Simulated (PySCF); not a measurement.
**Rb⁺ at other levels of theory**

What do other methods print for Rb⁺?

The runs use PySCF 2.14.0; method and basis as typed in the scripts.

2 further runs of the same task are left out: 2 for a known fault of the program.

### 1 The atom

Rb⁺: 1 atom, charge 1, spin multiplicity 1.

### 2 Base script

Input file input.py:

```python
from pyscf import gto, scf, cc

mol = gto.M(
    atom='Rb 0 0 0',
    basis='crenbl',
    ecp={'Rb': 'crenbl'},
    charge=1,
    spin=0,
    verbose=4,
)
mf = scf.UHF(mol)
mf.kernel()
mycc = cc.CCSD(mf)
mycc.kernel()
mf.dip_moment()
print('orbital energies (hartree):', [e[max(0, n-3):n+3].round(4) for e, n in zip(mf.mo_energy, mol.nelec)])
```

On the command line:

```sh
$ OMP_NUM_THREADS=1 python input.py
```

The program printed:

```text
PySCF version 2.14.0

[INPUT] verbose = 4
[INPUT] num. atoms = 1
[INPUT] num. electrons = 8
[INPUT] charge = 1
[INPUT] spin (= nelec alpha-beta = 2S) = 0
[INPUT] symmetry False subgroup None
[INPUT] Mole.unit = angstrom
[INPUT] Symbol           X                Y                Z      unit          X                Y                Z       unit  Magmom
[INPUT]  1 Rb     0.000000000000   0.000000000000   0.000000000000 AA    0.000000000000   0.000000000000   0.000000000000 Bohr   0.0

nuclear repulsion = 0
number of shells = 10
number of NR pGTOs = 20
number of NR cGTOs = 20
basis = crenbl
ecp = {'Rb': 'crenbl'}

******** <class 'pyscf.scf.uhf.UHF'> ********
method = UHF
initial guess = minao
damping factor = 0
level_shift factor = 0
DIIS = <class 'pyscf.scf.diis.CDIIS'>
diis_start_cycle = 1
diis_space = 8
diis_damp = 0
SCF conv_tol = 1e-09
SCF conv_tol_grad = None
SCF max_cycles = 50
direct_scf = True
direct_scf_tol = 1e-13
number electrons alpha = 4  beta = 4
Set gradient conv threshold to 3.16228e-05
init E= -15.1120803383112
[... the frontier-level lines of each cycle are left out ...]
cycle= 1 E= -23.6225657402812  delta_E= -8.51  |g|= 0.454  |ddm|= 11.1
cycle= 2 E= -23.6350278612872  delta_E= -0.0125  |g|= 0.0149  |ddm|= 0.265
cycle= 3 E= -23.6350721480922  delta_E= -4.43e-05  |g|= 0.00128  |ddm|= 0.0269
cycle= 4 E= -23.6350726875421  delta_E= -5.39e-07  |g|= 0.000153  |ddm|= 0.011
cycle= 5 E= -23.6350727000074  delta_E= -1.25e-08  |g|= 4.47e-06  |ddm|= 0.00156
cycle= 6 E= -23.6350727000232  delta_E= -1.57e-11  |g|= 3.34e-07  |ddm|= 3.14e-05
Extra cycle  E= -23.6350727000233  delta_E= -1.17e-13  |g|= 5.62e-08  |ddm|= 1.25e-06
converged SCF energy = -23.6350727000233  <S^2> = -1.0658141e-14  2S+1 = 1

******** <class 'pyscf.cc.uccsd.UCCSD'> ********
CC2 = 0
CCSD nocc = (np.int64(4), np.int64(4)), nmo = (20, 20)
max_cycle = 50
direct = 0
conv_tol = 1e-07
conv_tol_normt = 1e-06
diis_space = 6
diis_start_cycle = 0
diis_start_energy_diff = 1e+09
Init t2, MP2 energy = -0.0221654311954257
Init E_corr(UCCSD) = -0.0221654311954285
cycle = 1  E_corr(UCCSD) = -0.0251789377085306  dE = -0.00301350651  norm(t1,t2) = 0.0140402
cycle = 2  E_corr(UCCSD) = -0.0257526833792943  dE = -0.000573745671  norm(t1,t2) = 0.0036569
cycle = 3  E_corr(UCCSD) = -0.0259360916343692  dE = -0.000183408255  norm(t1,t2) = 0.00108229
cycle = 4  E_corr(UCCSD) = -0.0259321418596787  dE = 3.94977469e-06  norm(t1,t2) = 7.30453e-05
cycle = 5  E_corr(UCCSD) = -0.0259323540122342  dE = -2.12152556e-07  norm(t1,t2) = 5.31165e-06
cycle = 6  E_corr(UCCSD) = -0.0259324036108561  dE = -4.95986219e-08  norm(t1,t2) = 1.14869e-06
cycle = 7  E_corr(UCCSD) = -0.0259323975977649  dE = 6.01309119e-09  norm(t1,t2) = 1.27717e-07
UCCSD converged
E(UCCSD) = -23.66100509762104  E_corr = -0.02593239759776492

WARN: System has nonzero charge 1; the dipole moment is origin-dependent.
Location of origin: [0. 0. 0.]

Dipole moment(X, Y, Z, Debye):  0.00000,  0.00000,  0.00000
orbital energies (hartree): [array([-1.0096, -1.0096, -1.0096, -0.1391, -0.0902, -0.0902]), array([-1.0096, -1.0096, -1.0096, -0.1391, -0.0902, -0.0902])]
```

Run time: 0.61 s. Hardware: 1 thread of Arm Neoverse V2, shared host; peak memory 0.11 GiB.

It gives: E(SCF) = -23.635073 Eh, 6 cycles, E(CCSD) − E(SCF) = -0.02593 Eh.

### 3 Population analysis

Edit 1 changes step after the SCF: ccsd → analyze.

Changes to input.py since step 2:

```diff
@@ -1,2 +1,2 @@
-from pyscf import gto, scf, cc
+from pyscf import gto, scf
 
@@ -12,4 +12,3 @@
 mf.kernel()
-mycc = cc.CCSD(mf)
-mycc.kernel()
+mf.mulliken_pop()
 mf.dip_moment()
```

On the command line:

```sh
$ OMP_NUM_THREADS=1 python input.py
```

The program printed:

```text
PySCF version 2.14.0

[INPUT] verbose = 4
[INPUT] num. atoms = 1
[INPUT] num. electrons = 8
[INPUT] charge = 1
[INPUT] spin (= nelec alpha-beta = 2S) = 0
[INPUT] symmetry False subgroup None
[INPUT] Mole.unit = angstrom
[INPUT] Symbol           X                Y                Z      unit          X                Y                Z       unit  Magmom
[INPUT]  1 Rb     0.000000000000   0.000000000000   0.000000000000 AA    0.000000000000   0.000000000000   0.000000000000 Bohr   0.0

nuclear repulsion = 0
number of shells = 10
number of NR pGTOs = 20
number of NR cGTOs = 20
basis = crenbl
ecp = {'Rb': 'crenbl'}

******** <class 'pyscf.scf.uhf.UHF'> ********
method = UHF
initial guess = minao
damping factor = 0
level_shift factor = 0
DIIS = <class 'pyscf.scf.diis.CDIIS'>
diis_start_cycle = 1
diis_space = 8
diis_damp = 0
SCF conv_tol = 1e-09
SCF conv_tol_grad = None
SCF max_cycles = 50
direct_scf = True
direct_scf_tol = 1e-13
number electrons alpha = 4  beta = 4
Set gradient conv threshold to 3.16228e-05
init E= -15.1120803383112
[... the frontier-level lines of each cycle are left out ...]
cycle= 1 E= -23.6225657402812  delta_E= -8.51  |g|= 0.454  |ddm|= 11.1
cycle= 2 E= -23.6350278612872  delta_E= -0.0125  |g|= 0.0149  |ddm|= 0.265
cycle= 3 E= -23.6350721480922  delta_E= -4.43e-05  |g|= 0.00128  |ddm|= 0.0269
cycle= 4 E= -23.6350726875421  delta_E= -5.39e-07  |g|= 0.000153  |ddm|= 0.011
cycle= 5 E= -23.6350727000074  delta_E= -1.25e-08  |g|= 4.47e-06  |ddm|= 0.00156
cycle= 6 E= -23.6350727000232  delta_E= -1.57e-11  |g|= 3.34e-07  |ddm|= 3.14e-05
Extra cycle  E= -23.6350727000233  delta_E= -1.17e-13  |g|= 5.62e-08  |ddm|= 1.25e-06
converged SCF energy = -23.6350727000233  <S^2> = -1.0658141e-14  2S+1 = 1
 ** Mulliken pop       alpha | beta **
pop of  0 Rb 4s       -0.75159 | -0.75159
pop of  0 Rb 5s        1.00944 | 1.00944
pop of  0 Rb 6s        0.73461 | 0.73461
pop of  0 Rb 7s        0.01102 | 0.01102
pop of  0 Rb 8s       -0.00348 | -0.00348
pop of  0 Rb 4px      -0.02502 | -0.02502
pop of  0 Rb 4py      -0.02502 | -0.02502
pop of  0 Rb 4pz      -0.02502 | -0.02502
pop of  0 Rb 5px       0.59146 | 0.59146
pop of  0 Rb 5py       0.59146 | 0.59146
pop of  0 Rb 5pz       0.59146 | 0.59146
pop of  0 Rb 6px       0.42996 | 0.42996
pop of  0 Rb 6py       0.42996 | 0.42996
pop of  0 Rb 6pz       0.42996 | 0.42996
pop of  0 Rb 7px       0.00413 | 0.00413
pop of  0 Rb 7py       0.00413 | 0.00413
pop of  0 Rb 7pz       0.00413 | 0.00413
pop of  0 Rb 8px      -0.00053 | -0.00053
pop of  0 Rb 8py      -0.00053 | -0.00053
pop of  0 Rb 8pz      -0.00053 | -0.00053
In total             4.00000 | 4.00000
 ** Mulliken atomic charges   ( Nelec_alpha | Nelec_beta ) **
charge of  0Rb =      1.00000  (     4.00000      4.00000 )

WARN: System has nonzero charge 1; the dipole moment is origin-dependent.
Location of origin: [0. 0. 0.]

Dipole moment(X, Y, Z, Debye):  0.00000,  0.00000,  0.00000
orbital energies (hartree): [array([-1.0096, -1.0096, -1.0096, -0.1391, -0.0902, -0.0902]), array([-1.0096, -1.0096, -1.0096, -0.1391, -0.0902, -0.0902])]
```

Wall time 0.5 s (1 thread of Arm Neoverse V2, shared host).

Result: E(SCF) = -23.635073 Eh (no change), 6 cycles.

### 4 Bhandhlyp (UKS)

Edit 2 changes functional: none (Hartree–Fock) → bhandhlyp; SCF type: UHF → UKS; step after the SCF: ccsd → analyze.

Changes to input.py since step 2:

```diff
@@ -1,2 +1,2 @@
-from pyscf import gto, scf, cc
+from pyscf import gto, dft
 
@@ -10,6 +10,5 @@
 )
-mf = scf.UHF(mol)
+mf = dft.UKS(mol, xc='bhandhlyp')
 mf.kernel()
-mycc = cc.CCSD(mf)
-mycc.kernel()
+mf.mulliken_pop()
 mf.dip_moment()
```

On the command line:

```sh
$ OMP_NUM_THREADS=1 python input.py
```

The program printed:

```text
PySCF version 2.14.0

[INPUT] verbose = 4
[INPUT] num. atoms = 1
[INPUT] num. electrons = 8
[INPUT] charge = 1
[INPUT] spin (= nelec alpha-beta = 2S) = 0
[INPUT] symmetry False subgroup None
[INPUT] Mole.unit = angstrom
[INPUT] Symbol           X                Y                Z      unit          X                Y                Z       unit  Magmom
[INPUT]  1 Rb     0.000000000000   0.000000000000   0.000000000000 AA    0.000000000000   0.000000000000   0.000000000000 Bohr   0.0

nuclear repulsion = 0
number of shells = 10
number of NR pGTOs = 20
number of NR cGTOs = 20
basis = crenbl
ecp = {'Rb': 'crenbl'}

******** <class 'pyscf.dft.uks.UKS'> ********
method = UKS
initial guess = minao
damping factor = 0
level_shift factor = 0
DIIS = <class 'pyscf.scf.diis.CDIIS'>
diis_start_cycle = 1
diis_space = 8
diis_damp = 0
SCF conv_tol = 1e-09
SCF conv_tol_grad = None
SCF max_cycles = 50
direct_scf = True
direct_scf_tol = 1e-13
number electrons alpha = 4  beta = 4
XC library pyscf.dft.libxc version 7.0.0
    S. Lehtola, C. Steigemann, M. J.T. Oliveira, and M. A.L. Marques.,  SoftwareX 7, 1–5 (2018)
XC functionals = bhandhlyp
    A. D. Becke.,  J. Chem. Phys. 98, 1372 (1993)
    Defined through Gaussian implementation.
radial grids:
    Treutler-Ahlrichs [JCP 102, 346 (1995); DOI:10.1063/1.469408] (M4) radial grids

becke partition: Becke, JCP 88, 2547 (1988); DOI:10.1063/1.454033
pruning grids: <function nwchem_prune>
grids dens level: 3
symmetrized grids: False
atomic radii adjust function: <function treutler_atomic_radii_adjust>
small_rho_cutoff = 0
Set gradient conv threshold to 3.16228e-05
tot grids = 21912
init E= -15.4005330519041
[... the frontier-level lines of each cycle are left out ...]
cycle= 1 E= -23.8231140333227  delta_E= -8.42  |g|= 0.37  |ddm|= 9.32
cycle= 2 E= -23.8506417883475  delta_E= -0.0275  |g|= 0.0658  |ddm|= 1.62
cycle= 3 E= -23.8527622019477  delta_E= -0.00212  |g|= 0.00828  |ddm|= 0.29
cycle= 4 E= -23.8527926413205  delta_E= -3.04e-05  |g|= 0.000132  |ddm|= 0.0424
cycle= 5 E= -23.8527926502763  delta_E= -8.96e-09  |g|= 1.19e-06  |ddm|= 0.00143
cycle= 6 E= -23.8527926502774  delta_E= -1.13e-12  |g|= 3.06e-08  |ddm|= 9.67e-06
Extra cycle  E= -23.8527926502774  delta_E=    0  |g|= 3.49e-09  |ddm|= 1.15e-07
converged SCF energy = -23.8527926502774  <S^2> = -8.8817842e-15  2S+1 = 1
 ** Mulliken pop       alpha | beta **
pop of  0 Rb 4s       -0.77049 | -0.77049
pop of  0 Rb 5s        1.04050 | 1.04050
pop of  0 Rb 6s        0.72318 | 0.72318
pop of  0 Rb 7s        0.00985 | 0.00985
pop of  0 Rb 8s       -0.00304 | -0.00304
pop of  0 Rb 4px      -0.02529 | -0.02529
pop of  0 Rb 4py      -0.02529 | -0.02529
pop of  0 Rb 4pz      -0.02529 | -0.02529
pop of  0 Rb 5px       0.59378 | 0.59378
pop of  0 Rb 5py       0.59378 | 0.59378
pop of  0 Rb 5pz       0.59378 | 0.59378
pop of  0 Rb 6px       0.42701 | 0.42701
pop of  0 Rb 6py       0.42701 | 0.42701
pop of  0 Rb 6pz       0.42701 | 0.42701
pop of  0 Rb 7px       0.00521 | 0.00521
pop of  0 Rb 7py       0.00521 | 0.00521
pop of  0 Rb 7pz       0.00521 | 0.00521
pop of  0 Rb 8px      -0.00071 | -0.00071
pop of  0 Rb 8py      -0.00071 | -0.00071
pop of  0 Rb 8pz      -0.00071 | -0.00071
In total             4.00000 | 4.00000
 ** Mulliken atomic charges   ( Nelec_alpha | Nelec_beta ) **
charge of  0Rb =      1.00000  (     4.00000      4.00000 )

WARN: System has nonzero charge 1; the dipole moment is origin-dependent.
Location of origin: [0. 0. 0.]

Dipole moment(X, Y, Z, Debye): -0.00000, -0.00000, -0.00000
orbital energies (hartree): [array([-0.9172, -0.9172, -0.9172, -0.1864, -0.1128, -0.1128]), array([-0.9172, -0.9172, -0.9172, -0.1864, -0.1128, -0.1128])]
```

Wall time 0.75 s (1 thread of Arm Neoverse V2, shared host).

Outcome: E(SCF) = -23.852793 Eh, 6 cycles.

### 5 Stability test

Edit 3 changes step after the SCF: ccsd → stability.

Changes to input.py since step 2:

```diff
@@ -1,2 +1,2 @@
-from pyscf import gto, scf, cc
+from pyscf import gto, scf
 
@@ -12,4 +12,3 @@
 mf.kernel()
-mycc = cc.CCSD(mf)
-mycc.kernel()
+mf.stability(internal=True, external=True)
 mf.dip_moment()
```

On the command line:

```sh
$ OMP_NUM_THREADS=1 python input.py
```

The program printed:

```text
PySCF version 2.14.0

[INPUT] verbose = 4
[INPUT] num. atoms = 1
[INPUT] num. electrons = 8
[INPUT] charge = 1
[INPUT] spin (= nelec alpha-beta = 2S) = 0
[INPUT] symmetry False subgroup None
[INPUT] Mole.unit = angstrom
[INPUT] Symbol           X                Y                Z      unit          X                Y                Z       unit  Magmom
[INPUT]  1 Rb     0.000000000000   0.000000000000   0.000000000000 AA    0.000000000000   0.000000000000   0.000000000000 Bohr   0.0

nuclear repulsion = 0
number of shells = 10
number of NR pGTOs = 20
number of NR cGTOs = 20
basis = crenbl
ecp = {'Rb': 'crenbl'}

******** <class 'pyscf.scf.uhf.UHF'> ********
method = UHF
initial guess = minao
damping factor = 0
level_shift factor = 0
DIIS = <class 'pyscf.scf.diis.CDIIS'>
diis_start_cycle = 1
diis_space = 8
diis_damp = 0
SCF conv_tol = 1e-09
SCF conv_tol_grad = None
SCF max_cycles = 50
direct_scf = True
direct_scf_tol = 1e-13
number electrons alpha = 4  beta = 4
Set gradient conv threshold to 3.16228e-05
init E= -15.1120803383112
[... the frontier-level lines of each cycle are left out ...]
cycle= 1 E= -23.6225657402812  delta_E= -8.51  |g|= 0.454  |ddm|= 11.1
cycle= 2 E= -23.6350278612872  delta_E= -0.0125  |g|= 0.0149  |ddm|= 0.265
cycle= 3 E= -23.6350721480922  delta_E= -4.43e-05  |g|= 0.00128  |ddm|= 0.0269
cycle= 4 E= -23.6350726875421  delta_E= -5.39e-07  |g|= 0.000153  |ddm|= 0.011
cycle= 5 E= -23.6350727000074  delta_E= -1.25e-08  |g|= 4.47e-06  |ddm|= 0.00156
cycle= 6 E= -23.6350727000232  delta_E= -1.57e-11  |g|= 3.34e-07  |ddm|= 3.14e-05
Extra cycle  E= -23.6350727000233  delta_E= -1.17e-13  |g|= 5.62e-08  |ddm|= 1.25e-06
converged SCF energy = -23.6350727000233  <S^2> = -1.0658141e-14  2S+1 = 1
uhf_internal: lowest eigs of H = [1.30499304 1.30499694 1.3050011 ]
<class 'pyscf.scf.uhf.UHF'> wavefunction is stable in the internal stability analysis
uhf_real2complex: lowest eigs of H = [0.64042463 0.64042544 0.64042753]
<class 'pyscf.scf.uhf.UHF'> wavefunction is stable in the real -> complex stability analysis
uhf_external: lowest eigs of H = [0.62265979 0.62266128 0.62267723]
<class 'pyscf.scf.uhf.UHF'> wavefunction is stable in the UHF/UKS -> GHF/GKS stability analysis

WARN: System has nonzero charge 1; the dipole moment is origin-dependent.
Location of origin: [0. 0. 0.]

Dipole moment(X, Y, Z, Debye):  0.00000,  0.00000,  0.00000
orbital energies (hartree): [array([-1.0096, -1.0096, -1.0096, -0.1391, -0.0902, -0.0902]), array([-1.0096, -1.0096, -1.0096, -0.1391, -0.0902, -0.0902])]
```

It took 0.66 s on 1 thread of Arm Neoverse V2, shared host.

This run: E(SCF) = -23.635073 Eh (no change), 6 cycles, internal stable; real -> complex stable; UHF/UKS -> GHF/GKS stable.

### 6 CISD

Edit 4 changes step after the SCF: ccsd → cisd.

Changes to input.py since step 2:

```diff
@@ -1,2 +1,2 @@
-from pyscf import gto, scf, cc
+from pyscf import gto, scf, ci
 
@@ -12,4 +12,3 @@
 mf.kernel()
-mycc = cc.CCSD(mf)
-mycc.kernel()
+ci.CISD(mf).kernel()
 mf.dip_moment()
```

On the command line:

```sh
$ OMP_NUM_THREADS=1 python input.py
```

The program printed:

```text
PySCF version 2.14.0

[INPUT] verbose = 4
[INPUT] num. atoms = 1
[INPUT] num. electrons = 8
[INPUT] charge = 1
[INPUT] spin (= nelec alpha-beta = 2S) = 0
[INPUT] symmetry False subgroup None
[INPUT] Mole.unit = angstrom
[INPUT] Symbol           X                Y                Z      unit          X                Y                Z       unit  Magmom
[INPUT]  1 Rb     0.000000000000   0.000000000000   0.000000000000 AA    0.000000000000   0.000000000000   0.000000000000 Bohr   0.0

nuclear repulsion = 0
number of shells = 10
number of NR pGTOs = 20
number of NR cGTOs = 20
basis = crenbl
ecp = {'Rb': 'crenbl'}

******** <class 'pyscf.scf.uhf.UHF'> ********
method = UHF
initial guess = minao
damping factor = 0
level_shift factor = 0
DIIS = <class 'pyscf.scf.diis.CDIIS'>
diis_start_cycle = 1
diis_space = 8
diis_damp = 0
SCF conv_tol = 1e-09
SCF conv_tol_grad = None
SCF max_cycles = 50
direct_scf = True
direct_scf_tol = 1e-13
number electrons alpha = 4  beta = 4
Set gradient conv threshold to 3.16228e-05
init E= -15.1120803383112
[... the frontier-level lines of each cycle are left out ...]
cycle= 1 E= -23.6225657402812  delta_E= -8.51  |g|= 0.454  |ddm|= 11.1
cycle= 2 E= -23.6350278612872  delta_E= -0.0125  |g|= 0.0149  |ddm|= 0.265
cycle= 3 E= -23.6350721480922  delta_E= -4.43e-05  |g|= 0.00128  |ddm|= 0.0269
cycle= 4 E= -23.6350726875421  delta_E= -5.39e-07  |g|= 0.000153  |ddm|= 0.011
cycle= 5 E= -23.6350727000074  delta_E= -1.25e-08  |g|= 4.47e-06  |ddm|= 0.00156
cycle= 6 E= -23.6350727000232  delta_E= -1.57e-11  |g|= 3.34e-07  |ddm|= 3.14e-05
Extra cycle  E= -23.6350727000233  delta_E= -1.17e-13  |g|= 5.62e-08  |ddm|= 1.25e-06
converged SCF energy = -23.6350727000233  <S^2> = -1.0658141e-14  2S+1 = 1

******** <class 'pyscf.ci.ucisd.UCISD'> ********
CISD nocc = (np.int64(4), np.int64(4)), nmo = (20, 20)
max_cycle = 50
direct = 0
conv_tol = 1e-09
max_cycle = 50
max_space = 12
lindep = 0
nroots = 1
Init t2, MP2 energy = -0.0221654311954257
UCISD converged
E(UCISD) = -23.66077787132871  E_corr = -0.0257051713054392

WARN: System has nonzero charge 1; the dipole moment is origin-dependent.
Location of origin: [0. 0. 0.]

Dipole moment(X, Y, Z, Debye):  0.00000,  0.00000,  0.00000
orbital energies (hartree): [array([-1.0096, -1.0096, -1.0096, -0.1391, -0.0902, -0.0902]), array([-1.0096, -1.0096, -1.0096, -0.1391, -0.0902, -0.0902])]
```

Wall time 0.59 s (1 thread of Arm Neoverse V2, shared host).

This run: E(SCF) = -23.635073 Eh (no change), 6 cycles, E(CISD) − E(SCF) = -0.02571 Eh.

### 7 Side by side

```tsv
run	E(SCF) (hartree)	from base (eV)	cycles	gap (eV)	after the SCF
base	-23.635073	0	6	23.69	CCSD correlation -0.706 eV
population analysis	-23.635073	0.0000	6	23.69	n/a
bhandhlyp (UKS)	-23.852793	not comparable	6	19.89	n/a
stability test	-23.635073	0.0000	6	23.69	stable
CISD	-23.635073	0.0000	6	23.69	CISD correlation -0.699 eV
```

Wall time on 1 thread of Arm Neoverse V2, shared host, start-up included: base 0.61 s; population analysis 0.5 s; bhandhlyp (UKS) 0.75 s; stability test 0.66 s; CISD 0.59 s.

**Reading.** On the same reference and core, CCSD gains 0.71 eV in 0.61 s; CISD reaches 99 % of that in 0.59 s. A lower total energy from another functional means nothing by itself.
